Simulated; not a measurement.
# HfWC2 (R-3m): charge-density difference against the sublattices in Python

Wanted for HfWC2 (R-3m): a charge-density difference against the sublattices.

Program: an electronic-structure code through its Python package. Level of theory: DFT LDA, plane waves, PAW. These are calculated values, not measurements.

### Step 1. The system

It takes space group R-3m (No. 166, trigonal). Conventional cell: a = 3.176 Å, b = 3.176 Å, c = 15.639 Å, α = 90.00°, β = 90.00°, γ = 120.00°. Hf (site symmetry -3m) is surrounded by 6 C at 2.29 Å. Around W (site symmetry -3m) lie 6 C at 2.21 Å. Around C (site symmetry 3m) lie 3 W at 2.21 Å and 3 Hf at 2.29 Å.

The script holds or builds the structure itself.

### Step 2. The script

File drho_hfwc2.py:

```python
"""Density difference of HfWC2 against its sublattices."""

import logging
import sys

import dft as az
import numpy as np

logging.basicConfig(stream=sys.stdout, format="%(levelname)s %(message)s")
log = logging.getLogger("run")
log.setLevel(logging.INFO)

VECTORS = np.array([
    [1.588079, 0.916878, 5.213072],
    [-1.588079, 0.916878, 5.213072],
    [0.0, -1.833756, 5.213072],
])
SITES = [
    ("Hf", (0.0, 0.0, 0.0)),
    ("W", (0.5, 0.5, 0.5)),
    ("C", (0.245752, 0.245752, 0.245752)),
    ("C", (0.754248, 0.754248, 0.754248)),
]


def make_crystal(cell):
    crystal = az.Crystal(lattice=az.Lattice.of(cell))
    for symbol, position in SITES:
        crystal = crystal.atom(symbol, position)
    return crystal

# one cutoff and one grid for all runs, so that the fields can be subtracted
def solve(crystal):
    return (
        crystal.calculation()
        .occupations("fermi_dirac", width=0.15)
        .functional("lda")
        .basis(460, grid_basis="typed")
        .kpoints(8, 8, 8)
        .density()
        .run(threads=1)
    )


whole = solve(make_crystal(VECTORS))
difference = whole.density().channels[0].density_e_per_ang3.copy()
binding = whole.report["free_energy_ev"]
for element in ["Hf", "W", "C"]:
    part = az.Crystal(lattice=az.Lattice.of(VECTORS))
    for symbol, position in SITES:
        if symbol == element:
            part = part.atom(symbol, position)
    alone = solve(part)
    difference -= alone.density().channels[0].density_e_per_ang3
    binding -= alone.report["free_energy_ev"]
    log.info(f"{element} sublattice: {alone.report['n_electrons']:g} electrons, {alone.report['n_iterations']} iterations")

voxel = abs(np.linalg.det(VECTORS)) / difference.size
log.info(f"energy of the crystal less its unpolarised sublattices: {binding / len(SITES):.4f} eV/atom")
log.info(f"net charge of the difference {difference.sum() * voxel:.5f} e, charge rearranged {0.5 * np.abs(difference).sum() * voxel:.3f} e")
log.info(f"extremes {difference.min():.4f} and {difference.max():.4f} e/A^3")
for (symbol, position) in SITES:
    index = tuple(int(round(p * n)) % n for p, n in zip(position, difference.shape))
    log.info(f"  change of the pseudo-density at the grid point nearest {symbol}: {difference[index]:+.4f} e/A^3")
profile = difference.mean(axis=(0, 1))
print("planar mean along the third vector:", np.round(profile[:: max(len(profile) // 12, 1)], 4))
```

### Step 3. What the engine is handed

The engine receives this input (first run):

```yaml
crystal:
  lattice:
    - [1.588079, 0.916878, 5.213072]
    - [-1.588079, 0.916878, 5.213072]
    - [0.0, -1.833756, 5.213072]
  atoms:
    - { symbol: Hf, position: [0.0, 0.0, 0.0] }
    - { symbol: W, position: [0.5, 0.5, 0.5] }
    - { symbol: C, position: [0.245752, 0.245752, 0.245752] }
    - { symbol: C, position: [0.754248, 0.754248, 0.754248] }
basis:
  ecutwfc: 460.0
  fft_grid_basis: typed
kpoints:
  mp_grid:
    grid: [8, 8, 8]
hamiltonian:
  xc: lda
scf:
  occupations:
    method: fermi_dirac
    width: 0.15
output:
  write_density: true
```

### Step 4. The run

Command:

```console
$ python drho_hfwc2.py
```

Log:

```text
INFO Hf sublattice: 26 electrons, 7 iterations
INFO W sublattice: 14 electrons, 7 iterations
INFO C sublattice: 8 electrons, 6 iterations
INFO energy of the crystal less its unpolarised sublattices: -6.1310 eV/atom
INFO net charge of the difference 0.00000 e, charge rearranged 1.091 e
INFO extremes -0.1294 and 0.3109 e/A^3
INFO   change of the pseudo-density at the grid point nearest Hf: -0.1294 e/A^3
INFO   change of the pseudo-density at the grid point nearest W: -0.1000 e/A^3
INFO   change of the pseudo-density at the grid point nearest C: +0.3109 e/A^3
INFO   change of the pseudo-density at the grid point nearest C: +0.3109 e/A^3
planar mean along the third vector: [ 0.0048  0.0027 -0.0016 -0.0043 -0.0034  0.0003  0.0032  0.0036  0.0016
 -0.0023 -0.0044 -0.0029  0.0013  0.0046]
```

Run time: 10 s. Hardware: 1 thread of Arm Neoverse V1, shared host; peak memory 0.46 GiB.

### Step 5. What changed from run to run

The engine's inputs for the other runs:

Run 2, against run 1:

```diff
@@ -8,3 +7,0 @@
-    - { symbol: W, position: [0.5, 0.5, 0.5] }
-    - { symbol: C, position: [0.245752, 0.245752, 0.245752] }
-    - { symbol: C, position: [0.754248, 0.754248, 0.754248] }
```

Run 3, against run 1:

```diff
@@ -7 +6,0 @@
-    - { symbol: Hf, position: [0.0, 0.0, 0.0] }
@@ -9,2 +7,0 @@
-    - { symbol: C, position: [0.245752, 0.245752, 0.245752] }
-    - { symbol: C, position: [0.754248, 0.754248, 0.754248] }
```

Run 4, against run 1:

```diff
@@ -7,2 +6,0 @@
-    - { symbol: Hf, position: [0.0, 0.0, 0.0] }
-    - { symbol: W, position: [0.5, 0.5, 0.5] }
```

### Step 6. What the script built

Run 4 starts from these 2 atoms:

```xyz
2
Lattice="1.588 0.917 5.213 -1.588 0.917 5.213 0.000 -1.834 5.213" Properties=species:S:1:pos:R:3 pbc="T T T"
C     0.000    0.000    3.843
C     0.000    0.000   11.796
```

### Step 7. What each run gave

One row for each of the 4 runs:

```
run           system  energy (eV/atom)  volume (Å³/atom)  SCF cycles  CPU time (s)
  1  HfWC2 (4 atoms)        -6523.6877             11.39           7           4.4
  2      Hf (1 atom)       -15474.5170             45.54           7           2.4
  3       W (1 atom)       -10124.3865             45.54           7           1.6
  4      C (2 atoms)         -235.6616             22.77           6           1.1
```

Energies are free energies F = E - TS of the smeared occupations. Totals carry meaning only in balanced differences at one level of theory.

### Step 8. What came out

```
                    quantity            value
crystal less its sublattices  -6.1310 eV/atom
               runs compared                4
```

What this shows: All 4 runs converged (6 to 7 cycles). Notes:
- The run is spin-unpolarised.
- The mesh is modest for a metal, so energies can be off by several to tens of meV an atom and pressures by half a GPa or more; differences at equal mesh fare better.
- Spin-orbit coupling, which matters for elements this heavy, is left out.
- Densities and potentials on the grid are those of the valence electrons, and inside the cores they hang on the potentials used.
- This cell is a computed structure, which may not be the phase found in nature.
- Charge moved counts every rearrangement, bonding and polarisation too, and is no transfer between atoms; the bare sublattices are artificial references.
